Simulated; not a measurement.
**BGeP+ (doublet): one geometry, many settings**

Aim: run BGeP+ (doublet) at one geometry under a spread of methods and options, and see what each costs and gives.

Program: an electronic-structure code, Gaussian basis. Level of theory: the settings change from run to run. These are calculated values, not measurements.

32 further runs of the same task are left out: 3 for a known fault of the program, 12 that didn't finish, 17 set aside as unsound or not needed.

### 1 What is computed

The geometry is a PBE0/def2-TZVP stationary point (not a proven minimum) of the parent state, kept for this charge and spin. No spin-orbit coupling is included. The filled d shell of Ge may be among the frozen orbitals whatever the setting's name suggests; the logs give the count.

3 atoms, charge 1, spin multiplicity 2.

Atoms are counted from 1 here; the program's logs count them from 0.

Bond lengths: B1–Ge2 2.182 Å, B1–P3 1.788 Å, Ge2–P3 2.237 Å. Angles: Ge2–B1–P3 67.8°, B1–Ge2–P3 47.7°, B1–P3–Ge2 64.5°.

### 2 MP2 on UHF/cc-pVDZ

File in.yaml:

```yaml
crystal:
  periodic: [false, false, false]
  atoms:
    - {symbol: B, position_ang: [0.000000, -1.356815, -0.905184]}
    - {symbol: Ge, position_ang: [0.000000, 0.055950, 0.757740]}
    - {symbol: P, position_ang: [0.000000, 0.342363, -1.461116]}
basis:
  gaussian: {orbitals: cc-pVDZ}
total_charge: 1
magnetization: {spin_polarized: true, initial_magnetization: 1}
correlation: {method: mp2, electrons: outside_noble_gas}
accuracy: high
```

Command:

```
> dft run in.yaml --threads 1 --pin off --events-out ev --progress --plain --max-ram 2393MiB
```

Output:

```text
Functional definition: HF
  name "HF"
  cite "Fock, Z. Phys. 61, 126 (1930) doi:10.1007/BF01340294"
  parent pbe
  exchange = exact_x
  correlation = 0
1244 factors; integrals over basis functions are off by at most 4.4e-9 eV
mean field evaluation 1: about -66403.6258 eV, gradient 1.4e1 eV
mean field evaluation 2: about -66404.0253 eV, gradient 1.4e1 eV
mean field evaluation 4: about -66406.0052 eV, gradient 2.4e0 eV
mean field evaluation 8: about -66406.3072 eV, gradient 6.2e-1 eV
mean field evaluation 16: about -66406.4712 eV, gradient 2.1e-1 eV
mean field evaluation 32: about -66404.3622 eV, gradient 5.7e0 eV
mean field evaluation 64: about -66406.1709 eV, gradient 6.1e-1 eV
mean field evaluation 96: about -66405.7600 eV, gradient 2.0e-8 eV
mean field evaluation 128: about -66406.2281 eV, gradient 1.3e0 eV
mean field evaluation 160: about -66405.2365 eV, gradient 4.3e-6 eV
mean field evaluation 192: about -66406.4196 eV, gradient 4.3e-1 eV
mean field evaluation 224: about -66406.4775 eV, gradient 1.8e-5 eV
mean field -66406.47747333 eV, -2440.3930352179 hartree, gradient 3.0e-8 eV, S^2 1.374567; 15 other end points of the search recorded, 0 dependent functions left out
20 core orbitals not correlated: weight in the atoms' cores, before any rotation towards them, 1.000 or more for the frozen orbitals, at most 0.000 for the correlated occupied ones
reference -66406.47747333 eV, -2440.3930352179 hartree; 6, 5 occupied and 33, 34 virtual orbitals, 1244 factors
second order -5.82324726 eV of doubles, -0.00000000 eV of singles
Total energy: -66412.30072059 eV, -2440.6070356076 hartree
```

Wall time 8.5 s (1 thread of Arm Neoverse V2, shared host).

From the report: ⟨S²⟩ of the determinant 1.375 (pure doublet: 0.75). The determinant is far from a pure spin state, so its energy mixes those of several spin states (harmless only where they are near-degenerate, as at dissociation).

### 3 CISDT/STO-3G

File in.yaml:

```yaml
crystal:
  periodic: [false, false, false]
  atoms:
    - {symbol: B, position_ang: [0.000000, -1.356815, -0.905184]}
    - {symbol: Ge, position_ang: [0.000000, 0.055950, 0.757740]}
    - {symbol: P, position_ang: [0.000000, 0.342363, -1.461116]}
basis:
  gaussian: {orbitals: STO-3G}
total_charge: 1
magnetization: {spin_polarized: false, initial_magnetization: 1}
correlation: {active_space: {ras: {orbitals: [10, 1, 6], electrons: 21, max_holes: 3, max_particles: 3}, fixed_orbitals: true}}
scf: {lower_state_search: light}
```

Launched as before.

Output:

```text
Functional definition: HF
  name "HF"
  cite "Fock, Z. Phys. 61, 126 (1930) doi:10.1007/BF01340294"
  parent pbe
  exchange = exact_x
  correlation = 0
335 factors; integrals over basis functions are off by at most 1.3e-4 eV
mean field evaluation 1: about -65650.5136 eV, gradient 1.8e1 eV
mean field evaluation 2: about -65650.5306 eV, gradient 1.8e1 eV
mean field evaluation 4: about -65652.4713 eV, gradient 3.1e0 eV
mean field evaluation 8: about -65652.7805 eV, gradient 3.4e-1 eV
mean field evaluation 16: about -65642.1816 eV, gradient 3.0e1 eV
mean field evaluation 32: about -65652.7266 eV, gradient 1.8e0 eV
mean field evaluation 64: about -65651.8064 eV, gradient 1.9e0 eV
mean field evaluation 96: about -65652.7188 eV, gradient 1.0e0 eV
mean field -65652.78617765 eV, -2412.6953909717 hartree, gradient 2.2e-6 eV, S^2 0.750000; 8 other end points of the search recorded, 0 dependent functions left out
reference -65652.78617765 eV, -2412.6953909717 hartree; 26, 25 occupied and 6, 7 virtual orbitals, 335 factors
state -65657.21907246 eV, -2412.8582968512 hartree
Total energy: -65657.21907246 eV, -2412.8582968512 hartree
```

Run time: 6 s. Hardware: 1 thread of Arm Neoverse V2, shared host.

From the report: 97,268 determinants.

### 4 CASSCF(1,3)/6-31G

File in.yaml:

```yaml
crystal:
  periodic: [false, false, false]
  atoms:
    - {symbol: B, position_ang: [0.000000, -1.356815, -0.905184]}
    - {symbol: Ge, position_ang: [0.000000, 0.055950, 0.757740]}
    - {symbol: P, position_ang: [0.000000, 0.342363, -1.461116]}
basis:
  gaussian: {orbitals: 6-31G, point_charges: [{charge: -1.00, position_ang: [3.943, 0.951, 0.680]}]}
total_charge: 1
magnetization: {spin_polarized: false, initial_magnetization: 1}
correlation: {active_space: {window: {electrons: 1, orbitals: 3}}}
```

The command is unchanged.

Output:

```text
Functional definition: HF
  name "HF"
  cite "Fock, Z. Phys. 61, 126 (1930) doi:10.1007/BF01340294"
  parent pbe
  exchange = exact_x
  correlation = 0
516 factors; integrals over basis functions are off by at most 3.2e-4 eV
mean field evaluation 1: about -66396.4660 eV, gradient 2.0e1 eV
mean field evaluation 2: about -66396.5661 eV, gradient 2.0e1 eV
mean field evaluation 4: about -66398.7576 eV, gradient 3.2e0 eV
mean field evaluation 8: about -66398.9811 eV, gradient 1.1e0 eV
mean field evaluation 16: about -66399.0450 eV, gradient 6.2e-6 eV
mean field evaluation 32: about -66399.0441 eV, gradient 3.1e-1 eV
mean field evaluation 64: about -66397.1362 eV, gradient 1.4e0 eV
mean field -66399.04498116 eV, -2440.1198961686 hartree, gradient 2.4e-6 eV, S^2 0.750000; 6 other end points of the search recorded, 0 dependent functions left out
reference -66399.04498116 eV, -2440.1198961686 hartree; 26, 25 occupied and 25, 26 virtual orbitals, 516 factors
state -66399.04498116 eV, -2440.1198961686 hartree
Total energy: -66399.04498116 eV, -2440.1198961686 hartree
```

It took 2.3 s on 1 thread of Arm Neoverse V2, shared host.

From the report: 3 determinants; active occupations 1.00, 0.00, 0.00. With so small a space the active step adds no correlation: the energy is the mean field's.

### 5 MP2 on ROHF/cc-pVDZ

File in.yaml:

```yaml
crystal:
  periodic: [false, false, false]
  atoms:
    - {symbol: B, position_ang: [0.000000, -1.356815, -0.905184]}
    - {symbol: Ge, position_ang: [0.000000, 0.055950, 0.757740]}
    - {symbol: P, position_ang: [0.000000, 0.342363, -1.461116]}
basis:
  gaussian: {orbitals: cc-pVDZ}
total_charge: 1
magnetization: {spin_polarized: false, initial_magnetization: 1}
correlation: {method: mp2, electrons: outside_noble_gas}
output: {forces: true}
```

Launched as before.

Output:

```text
Functional definition: HF
  name "HF"
  cite "Fock, Z. Phys. 61, 126 (1930) doi:10.1007/BF01340294"
  parent pbe
  exchange = exact_x
  correlation = 0
654 factors; integrals over basis functions are off by at most 7.8e-4 eV
mean field evaluation 1: about -66403.8031 eV, gradient 1.9e1 eV
mean field evaluation 2: about -66404.0784 eV, gradient 1.8e1 eV
mean field evaluation 4: about -66405.8718 eV, gradient 3.1e0 eV
mean field evaluation 8: about -66406.0766 eV, gradient 1.1e0 eV
mean field evaluation 16: about -66406.1402 eV, gradient 6.3e-6 eV
mean field evaluation 32: about -66406.1401 eV, gradient 6.0e-2 eV
mean field evaluation 64: about -66404.8711 eV, gradient 6.9e-1 eV
mean field evaluation 96: about -66406.1002 eV, gradient 1.4e0 eV
mean field -66406.14018292 eV, -2440.3806400239 hartree, gradient 3.4e-6 eV, S^2 0.750000; 8 other end points of the search recorded, 0 dependent functions left out
mean field evaluation 128: about -66406.3121 eV, gradient 6.3e-1 eV
unrestricted determinant -66406.47735454 eV, -2440.3930308524 hartree, S^2 1.3745
20 core orbitals not correlated: weight in the atoms' cores, before any rotation towards them, 0.999 or more for the frozen orbitals, at most 0.000 for the correlated occupied ones
reference -66406.14018292 eV, -2440.3806400239 hartree; 6, 5 occupied and 33, 34 virtual orbitals, 654 factors
second order -6.39191028 eV of doubles, -0.05578286 eV of singles
the calculation of the forces begins
Total energy: -66412.58787607 eV, -2440.6175883766 hartree
Atom 0 at     0.000000    -1.356815    -0.905184 Å, force     0.000000     0.547499    -0.637632 eV/Å
Atom 1 at     0.000000     0.055950     0.757740 Å, force     0.000000     0.084133     2.068332 eV/Å
Atom 2 at     0.000000     0.342363    -1.461116 Å, force    -0.000000    -0.631633    -1.430700 eV/Å
Dipole moment:    -0.000000    -0.123626    -0.181911 e Å
```

It took 6 s on 1 thread of Arm Neoverse V2, shared host.

### 6 CCSD(T) on ROHF/STO-3G

in.yaml, as its differences from that of step 5:

```diff
@@ -7,6 +7,6 @@
 basis:
-  gaussian: {orbitals: cc-pVDZ}
+  gaussian: {orbitals: STO-3G, point_charges: [{charge: -0.50, position_ang: [4.931, -0.374, -0.619]}]}
 total_charge: 1
 magnetization: {spin_polarized: false, initial_magnetization: 1}
-correlation: {method: mp2, electrons: outside_noble_gas}
-output: {forces: true}
+hamiltonian: {pseudopotentials: {relativity: none}}
+correlation: {method: ccsd_t, electrons: outside_noble_gas}
```

Launched as before.

Output:

```text
Functional definition: HF
  name "HF"
  cite "Fock, Z. Phys. 61, 126 (1930) doi:10.1007/BF01340294"
  parent pbe
  exchange = exact_x
  correlation = 0
335 factors; integrals over basis functions are off by at most 1.3e-4 eV
mean field evaluation 1: about -65651.9590 eV, gradient 1.8e1 eV
mean field evaluation 2: about -65651.9757 eV, gradient 1.8e1 eV
mean field evaluation 4: about -65653.9064 eV, gradient 3.1e0 eV
mean field evaluation 8: about -65654.2158 eV, gradient 3.4e-1 eV
mean field evaluation 16: about -65651.9587 eV, gradient 1.8e1 eV
mean field evaluation 32: about -65651.5621 eV, gradient 1.7e1 eV
mean field evaluation 64: about -65653.8527 eV, gradient 1.7e0 eV
mean field evaluation 96: about -65653.0801 eV, gradient 2.7e-1 eV
mean field evaluation 128: about -65650.8595 eV, gradient 4.5e0 eV
mean field evaluation 160: about -65650.9691 eV, gradient 1.2e0 eV
mean field evaluation 192: about -65653.0580 eV, gradient 3.1e-2 eV
mean field evaluation 224: about -65652.2253 eV, gradient 6.0e-3 eV
mean field evaluation 256: about -65649.6695 eV, gradient 1.4e0 eV
mean field evaluation 288: about -65650.1140 eV, gradient 3.5e0 eV
mean field -65654.22139394 eV, -2412.7481341979 hartree, gradient 2.0e-6 eV, S^2 0.750000; 11 other end points of the search recorded, 0 dependent functions left out
mean field evaluation 320: about -65654.3076 eV, gradient 1.1e0 eV
mean field evaluation 352: about -65654.3944 eV, gradient 1.3e-3 eV
mean field evaluation 384: about -65654.3987 eV, gradient 7.1e-1 eV
mean field evaluation 416: about -65654.8210 eV, gradient 1.0e-1 eV
mean field evaluation 448: about -65653.6304 eV, gradient 2.8e0 eV
determinant -65654.22139394 eV, -2412.7481341979 hartree, with singles and doubles -65658.63569992 eV, -2412.9103569504 hartree
determinant -65653.05640109 eV, -2412.7053215001 hartree, with singles and doubles -65656.89022204 eV, -2412.8462118212 hartree
determinant -65652.22534315 eV, -2412.6747806842 hartree, with singles and doubles -65657.07775141 eV, -2412.8531033988 hartree
determinant -65650.85871209 eV, -2412.6245579191 hartree, with singles and doubles -65653.89302837 eV, -2412.7360669856 hartree
unrestricted determinant -65654.82150557 eV, -2412.7701878932 hartree, S^2 1.6955
20 core orbitals not correlated, not the lowest: weight in the atoms' cores, before any rotation towards them, 0.974 or more for the frozen orbitals, at most 0.019 for the correlated occupied ones
reference -65654.22139394 eV, -2412.7481341979 hartree; 6, 5 occupied and 6, 7 virtual orbitals, 335 factors
second order -3.89976321 eV of doubles, -0.05449883 eV of singles
cycle   1  -4.41560370 eV  change   -1.3e-3 eV  update   9.8e-3
cycle   2  -4.42215884 eV  change   -6.6e-3 eV  update   8.8e-3
cycle   3  -4.42614573 eV  change   -4.0e-3 eV  update   5.7e-3
cycle   4  -4.43456330 eV  change   -8.4e-3 eV  update   3.3e-3
cycle   5  -4.43964236 eV  change   -5.1e-3 eV  update   1.2e-3
cycle   6  -4.44034896 eV  change   -7.1e-4 eV  update   6.9e-4
cycle   7  -4.44037582 eV  change   -2.7e-5 eV  update   5.0e-4
cycle   8  -4.43998991 eV  change    3.9e-4 eV  update   2.4e-4
cycle   9  -4.44000062 eV  change   -1.1e-5 eV  update   1.2e-4
cycle  10  -4.44000832 eV  change   -7.7e-6 eV  update   7.0e-5
cycle  11  -4.44004558 eV  change   -3.7e-5 eV  update   4.2e-5
cycle  12  -4.44004574 eV  change   -1.6e-7 eV  update   2.4e-5
cycle  13  -4.44004587 eV  change   -1.4e-7 eV  update   1.3e-5
cycle  14  -4.44005065 eV  change   -4.8e-6 eV  update   8.4e-6
perturbative correction -0.29276045 eV, -0.0107587482 hartree
Total energy: -65658.95420505 eV, -2412.9220617978 hartree
```

Run time: 3.9 s. Hardware: 1 thread of Arm Neoverse V2, shared host.

From the report: correlation -4.7328 eV; T1 0.066; largest double amplitude 0.11.

[end of part 1 of 2]
